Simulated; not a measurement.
# GaP: properties at the relaxed cell

The task here is to estimate one member of a computed series from the others.

Method: DFT r2SCAN, scalar-relativistic, plane waves, PAW.

1 further run of the same task is left out (set aside as unsound or not needed).

**The starting structure**

The structure is hexagonal, space group P6_3mc (No. 186). The conventional cell has a = 3.842 Å, b = 3.842 Å, c = 6.337 Å, α = 90.00°, β = 90.00°, γ = 120.00°. Ga (site symmetry 3m) has 4 P at 2.36 to 2.37 Å as nearest neighbours. P (site symmetry 3m) has 4 Ga at 2.36 to 2.37 Å as nearest neighbours.

As a file:

```cif
data_structure
_symmetry_space_group_name_H-M 'P 1'
_symmetry_Int_Tables_number 1
_cell_length_a 3.8416
_cell_length_b 3.8416
_cell_length_c 6.3371
_cell_angle_alpha 90.000
_cell_angle_beta 90.000
_cell_angle_gamma 120.000
_cell_volume 80.99
loop_
_atom_site_label
_atom_site_type_symbol
_atom_site_fract_x
_atom_site_fract_y
_atom_site_fract_z
_atom_site_occupancy
Ga1 Ga 0.66667 0.33333 0.50013 1
Ga2 Ga 0.33333 0.66667 0.00013 1
P1 P 0.66667 0.33333 0.87387 1
P2 P 0.33333 0.66667 0.37387 1
```

It goes back to an entry of the Materials Project, which need not be the stable form.

This cell was relaxed beforehand with the same method: volume 20.25 Å³/atom, gap on the mesh 1.74 eV.

Set-up of the first run:

Input file input.yaml:

```yaml
crystal:
  lattice:
    - [3.8416063812, 0.0, 0.0]
    - [-1.9208031906, 3.3269287175, 0.0]
    - [0.0, 0.0, 6.3371385925]
  atoms:
    - { symbol: Ga, position: [0.6666666667, 0.3333333333, 0.5001284864] }
    - { symbol: Ga, position: [0.3333333333, 0.6666666667, 0.0001284864] }
    - { symbol: P, position: [0.6666666667, 0.3333333333, 0.8738715136] }
    - { symbol: P, position: [0.3333333333, 0.6666666667, 0.3738715136] }
basis:
  ecutwfc: 500
kpoints:
  mp_grid: { grid: [9, 9, 4] }
  band_path:
    path:
      - [[0.0, 0.0, 0.0], [0.5, 0.0, 0.0], [0.33333333, 0.33333333, 0.0], [0.0, 0.0, 0.0], [0.0, 0.0, 0.5], [0.5, 0.0, 0.5], [0.33333333, 0.33333333, 0.5], [0.0, 0.0, 0.5]]
      - [[0.5, 0.0, 0.5], [0.5, 0.0, 0.0]]
      - [[0.33333333, 0.33333333, 0.5], [0.33333333, 0.33333333, 0.0]]
    npoints: 14
hamiltonian:
  xc: r2scan
scf:
  occupations: { method: gaussian, width: 0.02 }
  n_extra_bands: 10
output:
  forces: true
  stress: true
  eigenvalues: true
  populations: true
  dos: { projected: true, de: 0.02, nscf_kmesh: { grid: [14, 14, 6] } }
  bader: true
  write_density: true
  write_potential: true
  elf: true
  volumetric_format: npy
```

On the command line:

```bash
$ dft run input.yaml --threads 2 --pin off --max-ram 5120MiB --backend cpu --events-out ev --progress --plain --runs-dir out
```

Steps of the session up to this table: Electronic structure at the relaxed geometry; Seeking the band edges over the whole zone; Levels beside the edges; The cell scaled to 0.97 of its volume; Volume × 1.03; The cell scaled to 0.94 of its volume; Volume × 1.06.

One table of the session follows, with a row left open; its other results are not shown here.

It belongs to the step «Equation of state». 

| volume (Å³/atom) | energy above the lowest point (meV/atom) | pressure (GPa) | gap on the mesh (eV) |
| --- | --- | --- | --- |
| 19.033 | 22.4 | 6.21 | 1.73 |
| 19.641 | 5.3 | 2.86 | 1.78 |
| 20.248 | 0.0 | 0.02 | 1.74 |
| 20.856 | ? | ? | ? |
| 21.463 | 17.8 | -4.46 | 1.57 |

**Question.** Estimate the row for volume (Å³/atom) = 20.856.

Worked estimate for «energy above the lowest point (meV/atom)». A straight line through the neighbours (20.248, 0.0) and (21.463, 17.8) gives 0.0 + (17.8 − 0.0) × (20.856 − 20.248) / (21.463 − 20.248) = 8.9; a parabola fitted to 3 rows on both sides gives 4.2.

As computed: energy above the lowest point (meV/atom): 4.7; pressure (GPa): -2.40; gap on the mesh (eV): 1.64. In «energy above the lowest point (meV/atom)» the line misses by +4.2 and the parabola by -0.5.

Time and hardware: 8 of the runs behind this (inputs of 4 atoms) took 11 to 60 s of wall time each (median 24 s), on 2 threads of Arm Neoverse V1. Among them: r2SCAN fixed-volume relaxation (4 runs), 18 to 30 s each; r2SCAN cell relaxation, 25 s; r2SCAN single point, 60 s. The times give a sense of scale, and aren't a controlled comparison. The hosts were shared, so the times are rough. The program was a development build.
